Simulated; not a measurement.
# Sn: stress in a strained cell

Aim: deform Sn (zz strain of +2 %) and compute stress, forces and field gradients with LAPW, PAW and all-electron datasets made for the crystal.

Method: DFT PBE, scalar-relativistic.

## 1. The starting structure

The structure is tetragonal, space group I4/mmm (No. 139). Conventional cell: a = 3.182 Å, b = 3.182 Å, c = 5.831 Å, α = 90.00°, β = 90.00°, γ = 90.00°. Around Sn (site symmetry 4/mmm) lie 4 Sn at 3.18 Å.

As a file:

```cif
data_structure
_symmetry_space_group_name_H-M 'P 1'
_symmetry_Int_Tables_number 1
_cell_length_a 3.6827
_cell_length_b 3.6827
_cell_length_c 3.6827
_cell_angle_alpha 128.816
_cell_angle_beta 128.816
_cell_angle_gamma 75.306
_cell_volume 29.51
loop_
_atom_site_label
_atom_site_type_symbol
_atom_site_fract_x
_atom_site_fract_y
_atom_site_fract_z
_atom_site_occupancy
Sn1 Sn 0.00000 0.00000 0.00000 1
```

## 2. After the deformation

Space group I4/mmm before, I4/mmm after.

## 3. All-electron LAPW

The input, input.yaml:

```yaml
crystal:
  lattice:
    - [-1.59075, 1.59075, 2.973963]
    - [1.59075, -1.59075, 2.973963]
    - [1.59075, 1.59075, -2.973963]
  atoms:
    - { symbol: Sn, position: [0.0, 0.0, 0.0] }
kpoints:
  mp_grid: { grid: [18, 18, 18] }
  band_path:
    path:
      - [0.0, 0.0, 0.0]
      - [0.0, 0.0, 0.5]
      - [0.25, 0.25, 0.25]
      - [0.0, 0.5, 0.0]
      - [0.0, 0.0, 0.0]
      - [0.5, 0.5, -0.5]
      - [0.3215274513, 0.6784725487, -0.3215274513]
      - [-0.3215274513, 0.3215274513, 0.3215274513]
      - [0.0, 0.0, 0.0]
    npoints: 5
scf:
  occupations: { method: fermi_dirac, width: 0.03 }
hamiltonian:
  xc: pbe
  pseudopotentials: { kind: all_electron, lapw: { basis_error: 0.001 } }
output:
  forces: true
  stress: true
  eigenvalues: true
```

The run is started by

```sh
> dft run input.yaml --threads 1 --pin off --max-ram 3072MiB --backend cpu --events-out ev --progress --plain --runs-dir out
```

The log of the run (excerpt; [...] marks lines left out):

```text
LAPW: plane waves up to 6.978 Å⁻¹, error target 1.0e-3 eV per atom; small_component_spin mean_spin; Sn in spheres of 1.591 Å, 22 of its electrons in bands, Dirac shells []
[...]
Pseudopotentials: kind: all_electron
Pseudopotential: Sn, LAPW, valence charge 22, Koelling and Harmon's equation, gaussian nucleus
Functional definition: PBE
[...]
Crystal: 1 atoms, lattice volume = 30.102 Å³
Basis set: ecut = 185.51437579478232 eV, 179 PW (Γ), FFT grids on a1+a3, a2+a3, a3, exchange–correlation at level 2
Bands: 15, of which v1, the nominal top of the filled ones, is band 11 counted from 1 (10 counted from 0)
Symmetry: 16 space group operations
Space group: I4/mmm (ITA 139), of the structure as read, at distance tolerance 3.1e-5 Å
k-points: 480 of 5832
[...]
SCF iter   1: F=—  HF=-168089.328679 eV  |F-HF|=—  |Δ(HF+E_count)|=         —  Δρ=7.34e-3  dr2=1.54e-2  ethr=6.98e-5  ⟨swp⟩=3.2  Hψ=50483  notcnv=0
[...]
SCF iter   7: F=-168089.316611 eV  HF=-168089.316611 eV  |F-HF|=1.53e-8  |Δ(HF+E_count)|=   3.17e-7  Δρ=1.44e-5  dr2=9.87e-8  ethr=5.77e-9  ⟨swp⟩=2.4  Hψ=20889  notcnv=0
[...]
NSCF: frozen V_eff on 41 k-points
SCF converged after 7 iterations
Free energy (F): -168089.316611 eV
[...]
E sigma→0 (E₀):  -168089.315734 eV
Entropy (-TS):   -0.001755 eV (-1.755 meV/atom)
Fermi energy:    12.097877 eV
[...]
--- Forces (eV/Å), atoms counted from 1 ---
  atom   1  Sn    -0.00000000     0.00000000     0.00000000
[...]
--- Stress (GPa, compression-positive) ---
       -1.181584       0.000000       0.000000
        0.000000      -1.181584       0.000000
        0.000000       0.000000      -4.228341
  P = ⅓ Tr σ = -2.1972 GPa (-21.972 kbar)
--- Band table (eV; the first three rows and the last of 480) ---
  k-point 0: bands = ["-117.4050", "-73.2095", "-73.1742", "-73.1742", "-9.5635", "-9.4830", "-9.3901", "-9.3901", "-9.3072", "1.6238", "17.4468", "19.2477", "19.2477", "22.0659", "22.9865"]
[...]
```

It took 37 s on 1 thread of Arm Neoverse V1, shared host; peak memory 0.52 GiB.

Read from it: pressure -2.20 GPa; no gap.

## 4. PAW with frozen cores

The input, input.yaml:

```yaml
crystal:
  lattice:
    - [-1.59075, 1.59075, 2.973963]
    - [1.59075, -1.59075, 2.973963]
    - [1.59075, 1.59075, -2.973963]
  atoms:
    - { symbol: Sn, position: [0.0, 0.0, 0.0] }
kpoints:
  mp_grid: { grid: [18, 18, 18] }
scf:
  occupations: { method: fermi_dirac, width: 0.03 }
hamiltonian:
  xc: pbe
  pseudopotentials: { kind: paw }
output:
  forces: true
  stress: true
  eigenvalues: true
  efg: { contact_densities: true }
```

The run is started by

```sh
> dft run input.yaml --threads 1 --pin off --max-ram 3072MiB --backend cpu --events-out ev --progress --plain --runs-dir out
```

The log of the run (excerpt; [...] marks lines left out):

```text
Sn: output.efg is read without spin–orbit coupling, which moves field gradients at and beside such atoms by some per cent and up to a factor of two; PAW files take it under magnetization.noncollinear and magnetization.spin_orbit
[...]
Pseudopotentials: kind: paw
Pseudopotential: Sn, paw, valence charge 14, recommended cutoff 420 eV (normal)
[... 1 set-up line as earlier in the session ...]
[...]
Crystal: 1 atoms, lattice volume = 30.102 Å³
Basis set: ecut = 420 eV, 597 PW (Γ), exchange–correlation on 50×50×50 points (8 copies of the dense FFT grid, shifted against one another)
Bands: 11, of which v1, the nominal top of the filled ones, is band 7 counted from 1 (6 counted from 0)
[... 2 set-up lines as earlier in the session ...]
k-points: 480 of 5832
[...]
SCF converged after 6 iterations
Free energy (F): -6024.093870 eV
[...]
E sigma→0 (E₀):  -6024.092991 eV
Entropy (-TS):   -0.001757 eV (-1.757 meV/atom)
Fermi energy:    9.446900 eV
[...]
--- Forces (eV/Å), atoms counted from 1 ---
  atom   1  Sn     0.00000000     0.00000000     0.00000000
[...]
--- Stress (GPa, compression-positive) ---
       -1.181733       0.000000       0.000000
        0.000000      -1.181733       0.000000
        0.000000      -0.000000      -4.230591
  P = ⅓ Tr σ = -2.1980 GPa (-21.980 kbar)
--- PAW observables at the nuclei: V_zz in 10²¹ V/m², potentials from the cell's mean, atoms counted from 1 ---
  atom   1  Sn V_zz =    +9.427258   η = 0.0000   by run symmetry: allowed
            electrostatic potential = -8172.821861 V   contact ρ = 1236436.667704 e/Å³
--- Band table (eV; the first three rows and the last of 480) ---
  k-point 0: bands = ["-12.2113", "-12.1347", "-12.0407", "-12.0407", "-11.9548", "-1.0274", "14.7954", "16.5982", "16.5982", "19.4155", "20.3371"]
[...]
```

Wall time 11 s (1 thread of Arm Neoverse V1, shared host); peak memory 0.45 GiB.

In short: pressure -2.20 GPa; no gap; Vzz Sn 9.43 (η = 0.00) (10²¹ V/m²).

## 5. Datasets made for this crystal

Edit input.yaml of step 4 so:

```diff
@@ -13,3 +13,3 @@
   xc: pbe
-  pseudopotentials: { kind: paw }
+  pseudopotentials: { kind: all_electron, datasets: crystal }
 output:
```

The run is started by

```sh
> dft run input.yaml --threads 1 --pin off --max-ram 3072MiB --backend cpu --events-out ev --progress --plain --runs-dir out
```

The log of the run (excerpt; [...] marks lines left out):

```text
[...]
Sn: output.efg is read without spin–orbit coupling, which moves field gradients at and beside such atoms by some per cent and up to a factor of two; PAW files take it under magnetization.noncollinear and magnetization.spin_orbit
[...]
[... 1 set-up line as earlier in the session ...]
Pseudopotential: Sn, paw, valence charge 14, recommended cutoff 240 eV (normal), Koelling and Harmon's equation, gaussian nucleus
[... 1 set-up line as earlier in the session ...]
[...]
Crystal: 1 atoms, lattice volume = 30.102 Å³
Basis set: ecut = 240 eV, 255 PW (Γ), exchange–correlation on 40×40×40 points (8 copies of the dense FFT grid, shifted against one another)
Bands: 11, of which v1, the nominal top of the filled ones, is band 7 counted from 1 (6 counted from 0)
[... 2 set-up lines as earlier in the session ...]
k-points: 480 of 5832
[...]
In the spheres:  the bands' charges fall short by 8.5e-7 e at most (sound up to 1e-3)
Fermi energy:    12.097828 eV
[...]
  The terms above E_closure are by the made datasets' own strengths, without shells solved beside the bands.
--- Forces (eV/Å), atoms counted from 1 ---
  atom   1  Sn    -0.00000000     0.00000000    -0.00000000
[...]
--- Stress (GPa, compression-positive) ---
       -1.182354       0.000000      -0.000000
        0.000000      -1.182354       0.000000
        0.000000       0.000000      -4.230210
  P = ⅓ Tr σ = -2.1983 GPa (-21.983 kbar)
--- PAW observables at the nuclei: V_zz in 10²¹ V/m², potentials from the cell's mean, atoms counted from 1 ---
  atom   1  Sn V_zz =    +9.593545   η = 0.0000   by run symmetry: allowed
            electrostatic potential = -8172.793805 V   contact ρ = 1236348.794250 e/Å³
--- Band table (eV; the first three rows and the last of 480) ---
  k-point 0: bands = ["-9.5642", "-9.4825", "-9.3899", "-9.3899", "-9.3079", "1.6237", "17.4470", "19.2475", "19.2475", "22.0658"]
[...]
```

Run time: 27 s. Hardware: 1 thread of Arm Neoverse V1, shared host; peak memory 0.56 GiB.

This run gives: pressure -2.20 GPa; no gap; Vzz Sn 9.59 (η = 0.00) (10²¹ V/m²).

## 6. Stress and forces compared

Stress (GPa, compression positive):

```csv
method,xx,yy,zz,yz,xz,xy
LAPW,-1.18,-1.18,-4.23,0.00,0.00,0.00
PAW,-1.18,-1.18,-4.23,0.00,0.00,0.00
crystal datasets,-1.18,-1.18,-4.23,0.00,0.00,0.00
```

| method | pressure (GPa) | Vzz Sn (10²¹ V/m²) | SCF cycles, all passes |
| --- | --- | --- | --- |
| LAPW | -2.20 | – | 7 |
| PAW | -2.20 | 9.43 | 6 |
| crystal datasets | -2.20 | 9.59 | 9 |

## 7. Summary of results

```
                                 quantity                                              value
                                 pressure  LAPW -2.20, PAW -2.20, crystal datasets -2.20 GPa
largest shear or deviatoric stress (LAPW)                                           2.03 GPa
```

The largest part of the stress beyond the pressure is 2.03 GPa in size, in the zz component. No run of the undeformed cell stands beside it, so the pressure holds what the given cell had before the change. PAW: stress within 0.01 GPa of LAPW. Crystal datasets: stress within 0.01 GPa of LAPW.
